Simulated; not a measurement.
# Te: response to strain, part 2 of 2

Aim: deform Te (zz strain of -1 %) and compute stress, forces and field gradients with LAPW, PAW and all-electron datasets made for the crystal.

DFT PBE; a database cell (COD). «Crystal datasets» are all-electron PAW datasets made for this crystal. Earlier steps stand in the parts before.

### Step 5. All-electron PAW on datasets made for the crystal

File input.yaml:

```yaml
crystal:
  lattice:
    - [4.4579994587, 0.0, 0.0]
    - [-2.2289997294, 3.8607407813, 0.0]
    - [0.0, 0.0, 5.86575]
  atoms:
    - { symbol: Te, position: [0.745, 0.0, 0.3333333333] }
    - { symbol: Te, position: [0.0, 0.745, 0.6666666667] }
    - { symbol: Te, position: [0.255, 0.255, 0.0] }
kpoints:
  mp_grid: { grid: [9, 9, 6] }
scf:
  occupations: { method: fermi_dirac, width: 0.08 }
hamiltonian:
  xc: pbe
  pseudopotentials: { kind: all_electron, datasets: crystal }
output:
  forces: true
  stress: true
  eigenvalues: true
  efg: { contact_densities: true }
```

Run with:

```bash
$ dft run input.yaml --threads 1 --pin off --max-ram 4096MiB --backend cpu --events-out ev --progress --plain --runs-dir out
```

Output:

```text
hamiltonian.pseudopotentials.datasets: crystal makes datasets for this crystal and solves the spheres of its atoms anew in each pass: cutoff 140.0 eV, the density's 700.0 eV; for an error of 0.50 meV an atom under PBE, 1.5 meV for the cell; an energy difference from a run of another recipe may be off by several times the error for the cell, under r2SCAN by more, where some 0.1 meV an atom stays at smaller errors; Te in spheres of 1.376 Å, 6 of its electrons in bands, 10 on its site; only band paths and densities of states list, in semicore columns, the levels of the semicore shells that are solved separately: 4d of Te
Te: output.efg is read without spin–orbit coupling, which moves field gradients at and beside such atoms by some per cent and up to a factor of two; PAW files take it under magnetization.noncollinear and magnetization.spin_orbit
Engine: dft
Pseudopotentials: kind: all_electron
Pseudopotential: Te, paw, valence charge 16, recommended cutoff 140 eV (normal), Koelling and Harmon's equation, gaussian nucleus
Functional definition: PBE
  parameter kappa = 0.804
  parameter beta = 0.06672455060314922
  exchange = pbe_x(kappa = kappa, mu = beta*pi^2/3)
  correlation = pbe_c(beta = beta)
Crystal: 3 atoms, lattice volume = 100.956 Å³
Basis set: ecut = 140 eV, 389 PW (Γ), exchange–correlation on 40×40×54 points (8 copies of the dense FFT grid, shifted against one another)
Bands: 13, of which v1, the nominal top of the filled ones, is band 9 counted from 1 (8 counted from 0)
Symmetry: 6 space group operations
Space group: P3121 (ITA 152), of the structure as read, at distance tolerance 4.7e-5 Å
k-points: 62 of 486 (time reversal used)
Non-local potential: Te, projectors of the file, l = 0: 1, l = 1: 1
PAW form: soft (Blöchl's): semilocal exchange-correlation on the pseudo side does not see the compensation charge
PAW one-centre angular grid: Te, 110 points (default); XC on its mesh's 1857 points in the sphere
Initial density: superposition of atomic densities (neutral atoms: chi_scale 0, normalization atom)
Initial wavefunctions: pseudopotential atomic-orbital guess
Functional: x = pbe(κ = 0.804, μ = 0.2195149727645171), c = pbe(β = 0.06672455060314922)
iter 1 solved again at ethr=1.13e-3 eV; its pass at ethr=1.00e-1 eV (dr2=2.03e-1 eV) is discarded
SCF iter   1: F=—  HF=-554653.009980 eV  |F-HF|=—  |Δ(HF+E_count)|=         —  Δρ=1.63e-2  dr2=1.99e-1  ethr=1.13e-3  ⟨swp⟩=5.6  Hψ=5762  notcnv=0
preconditioner: auto → Resta (q_TF=auto, 2.047 Å⁻¹)  ε∞=4.7  [insulator: Δε(μ)=0.283 eV  Ē_g=8.194 eV  σ=0.080 eV  W_gap=0.65  n_scr=20 (ndim 8)  ℏωp=15.7 eV  f_vac=0.000  D(μ)=0.05/eV (n_scr^D=0)  ε∞_Penn≈4.7]
SCF iter   2: F=—  HF=-554652.996837 eV  |F-HF|=—  |Δ(HF+E_count)|=   1.31e-2  Δρ=8.95e-3  dr2=5.98e-2  ethr=1.11e-3  ⟨swp⟩=2.0  Hψ=1473  notcnv=0  defer=1
iter 3 solved again at ethr=6.73e-6 eV; its pass at ethr=3.32e-4 eV (dr2=1.21e-3 eV) is discarded
SCF iter   3: F=—  HF=-554652.997458 eV  |F-HF|=—  |Δ(HF+E_count)|=   6.21e-4  Δρ=1.22e-3  dr2=1.17e-3  ethr=6.73e-6  ⟨swp⟩=2.4  Hψ=3859  notcnv=0  defer=1
SCF iter   4: F=—  HF=-554652.997719 eV  |F-HF|=—  |Δ(HF+E_count)|=   2.61e-4  Δρ=4.50e-4  dr2=1.95e-4  ethr=6.50e-6  ⟨swp⟩=2.0  Hψ=1394  notcnv=0
SCF iter   5: F=—  HF=-554652.997865 eV  |F-HF|=—  |Δ(HF+E_count)|=   1.46e-4  Δρ=2.08e-4  dr2=4.21e-5  ethr=1.08e-6  ⟨swp⟩=2.7  Hψ=1477  notcnv=0
SCF iter   6: F=—  HF=-554652.997862 eV  |F-HF|=—  |Δ(HF+E_count)|=   3.63e-6  Δρ=3.04e-5  dr2=1.40e-6  ethr=2.34e-7  ⟨swp⟩=2.5  Hψ=1435  notcnv=0
SCF iter   7: F=—  HF=-554652.997864 eV  |F-HF|=—  |Δ(HF+E_count)|=   2.77e-6  Δρ=7.37e-6  dr2=1.03e-7  ethr=7.80e-9  ⟨swp⟩=3.3  Hψ=1855  notcnv=0
SCF iter   8: F=—  HF=-554652.997865 eV  |F-HF|=—  |Δ(HF+E_count)|=   1.35e-7  Δρ=1.31e-6  dr2=2.64e-9  ethr=5.72e-10  ⟨swp⟩=3.0  Hψ=1833  notcnv=0
SCF iter   9: F=-554652.997871 eV  HF=-554652.997871 eV  |F-HF|=6.44e-8  |Δ(HF+E_count)|=   6.18e-6  Δρ=1.29e-5  dr2=4.18e-8  ethr=1.47e-11  ⟨swp⟩=4.0  Hψ=2474  notcnv=0
SCF 1 converged in 9 iterations: F = -554652.997861 eV  dr2 = 4.18e-8
  Residual-converged pass: ⟨swp⟩=2.0  Hψ=1086  notcnv=0  max |occ|·‖R‖ = 6.4e-6 eV (tolerance 6.5e-6 eV)  dr2=4.17e-8  dr2_onsite=2.46e-9  max |Δocc| = 6.2e-9
SCF converged after 9 iterations
Free energy (F): -554652.997861 eV
Harris-Foulkes:  -554652.997861 eV  (|F-HF|=6.44e-8)
Internal energy: -554652.996161 eV  (E = F + TS)
E sigma→0 (E₀):  -554652.997011 eV
Entropy (-TS):   -0.001700 eV (-0.567 meV/atom)
Past the cutoff: the bands carry plane waves up to 1.75 times it, of which those up to 1.5 times it add -0.000268 eV an atom, each by itself; the spheres take 0.000148 eV an atom off the energy for waves past 1.75 times it
By the cutoff:   a pressure is off by up to 0.005 GPa (1.2 times the spheres' own share and the shells' term, over an atom's volume, and 0.004 GPa: a bound that held against runs at twice the plane waves)
Past the cutoffs: a stress includes 0.0009 GPa for waves and charges beyond them, in addition to the slope of what the spheres take
In the spheres:  the bands' charges fall short by 6.7e-7 e at most (sound up to 1e-3), those of shells solved beside the bands by 2.6e-7 e (sound up to 5e-4)
Fermi energy:    11.075850 eV
--- Per-component energies (eV) ---
  The terms above E_closure are by the made datasets' own strengths, without shells solved beside the bands.
--- Forces (eV/Å), atoms counted from 1 ---
  atom   1  Te    -0.70822549    -0.00000000     0.00000000
  atom   2  Te     0.35411274    -0.61334126    -0.00000000
  atom   3  Te     0.35411274     0.61334126     0.00000000
  max |Σ_I F_I| component: 1.11e-16 eV/Å
--- Stress (GPa, compression-positive) ---
        3.359303      -0.000000      -0.000000
       -0.000000       3.359303      -0.000000
       -0.000000      -0.000000       5.037174
  P = ⅓ Tr σ = 3.9186 GPa (39.186 kbar)
  It holds what live shells' own plane waves past their cutoff add
--- PAW observables at the nuclei: V_zz in 10²¹ V/m², potentials from the cell's mean, atoms counted from 1 ---
  atom   1  Te V_zz =   -58.767530   η = 0.3587   by run symmetry: allowed
            electrostatic potential = -8647.288429 V   contact ρ = 1468620.352378 e/Å³
  atom   2  Te V_zz =   -58.767530   η = 0.3587   by run symmetry: allowed
            electrostatic potential = -8647.288430 V   contact ρ = 1468620.352383 e/Å³
  atom   3  Te V_zz =   -58.767530   η = 0.3587   by run symmetry: allowed
            electrostatic potential = -8647.288430 V   contact ρ = 1468620.352383 e/Å³
--- Band table (eV; the first three rows and the last of 62) ---
  k-point 0: bands = ["-2.9351", "0.5429", "0.5429", "7.6905", "7.9859", "7.9859", "9.1922", "9.1922", "10.2383", "12.0314", "12.0314", "12.6500", "15.8277"]
  k-point 1: bands = ["-2.8300", "-0.4393", "1.5634", "7.5074", "7.7575", "8.2625", "9.2346", "9.2873", "10.1811", "11.8606", "11.8871", "12.4018", "15.6126"]
  k-point 2: bands = ["-2.5168", "-1.3022", "2.4500", "6.9556", "7.9364", "8.3019", "9.4275", "9.4433", "10.0077", "11.6206", "11.6515", "11.9476", "15.1603"]
  k-point 61: bands = ["-1.1638", "-1.1638", "1.0506", "5.5629", "5.8726", "5.8726", "9.7319", "10.8936", "10.8936", "11.1244", "12.5751", "12.5751", "16.6942"]
  guard bands above this table: 0 of the run's 13 bands, where the rule asks 2: the bands that hold charge and the lowest empty level above them stay in the table. A level can be missing at the table's top as with no guard band: raise scf.n_extra_bands
```

Wall time 15 s (1 thread of Arm Neoverse V1, shared host); peak memory 0.53 GiB.

Read from it: pressure 3.92 GPa; largest force 0.708 eV/Å; Vzz Te1 -58.8 (η = 0.36) (10²¹ V/m²).

### Step 6. Stress and forces compared

Stress (GPa, compression positive):

```
          method    xx    yy    zz    yz    xz    xy
            LAPW  3.36  3.36  5.04  0.00  0.00  0.00
             PAW  3.35  3.35  5.03  0.00  0.00  0.00
crystal datasets  3.36  3.36  5.04  0.00  0.00  0.00
```

Forces (eV/Å):

```
atom  LAPW x  LAPW y  LAPW z   PAW x   PAW y  PAW z  crystal datasets x  crystal datasets y  crystal datasets z
 Te1  -0.708   0.000   0.000  -0.712   0.000  0.000              -0.708               0.000               0.000
 Te2   0.354  -0.613   0.000   0.356  -0.616  0.000               0.354              -0.613               0.000
 Te3   0.354   0.613   0.000   0.356   0.616  0.000               0.354               0.613               0.000
```

| method | pressure (GPa) | gap on the k mesh (eV) | largest force (eV/Å) | Vzz Te1 (10²¹ V/m²) | SCF cycles, all passes |
| --- | --- | --- | --- | --- | --- |
| LAPW | 3.92 | 0.23 | 0.708 | – | 8 |
| PAW | 3.91 | – | 0.712 | -59.16 | 6 |
| crystal datasets | 3.92 | – | 0.708 | -58.77 | 9 |

### Step 7. What came out

What follows sums up all 2 parts.

| quantity | value |
| --- | --- |
| pressure | LAPW 3.92, PAW 3.91, crystal datasets 3.92 GPa |
| largest shear or deviatoric stress (LAPW) | 1.12 GPa |

**Reading.** The largest part of the stress beyond the pressure is 1.12 GPa in size, in the zz component; the atoms are carried along and not relaxed. No run of the undeformed cell stands beside it, so the pressure holds what the given cell had before the change. PAW: stress within 0.01 GPa of LAPW, forces within 4 meV/Å. Crystal datasets: stress within 0.01 GPa of LAPW, forces within 1 meV/Å. Spin-orbit coupling is left out, though the cell holds Te; in elements this heavy it can shift bands and gaps by tenths of an eV.
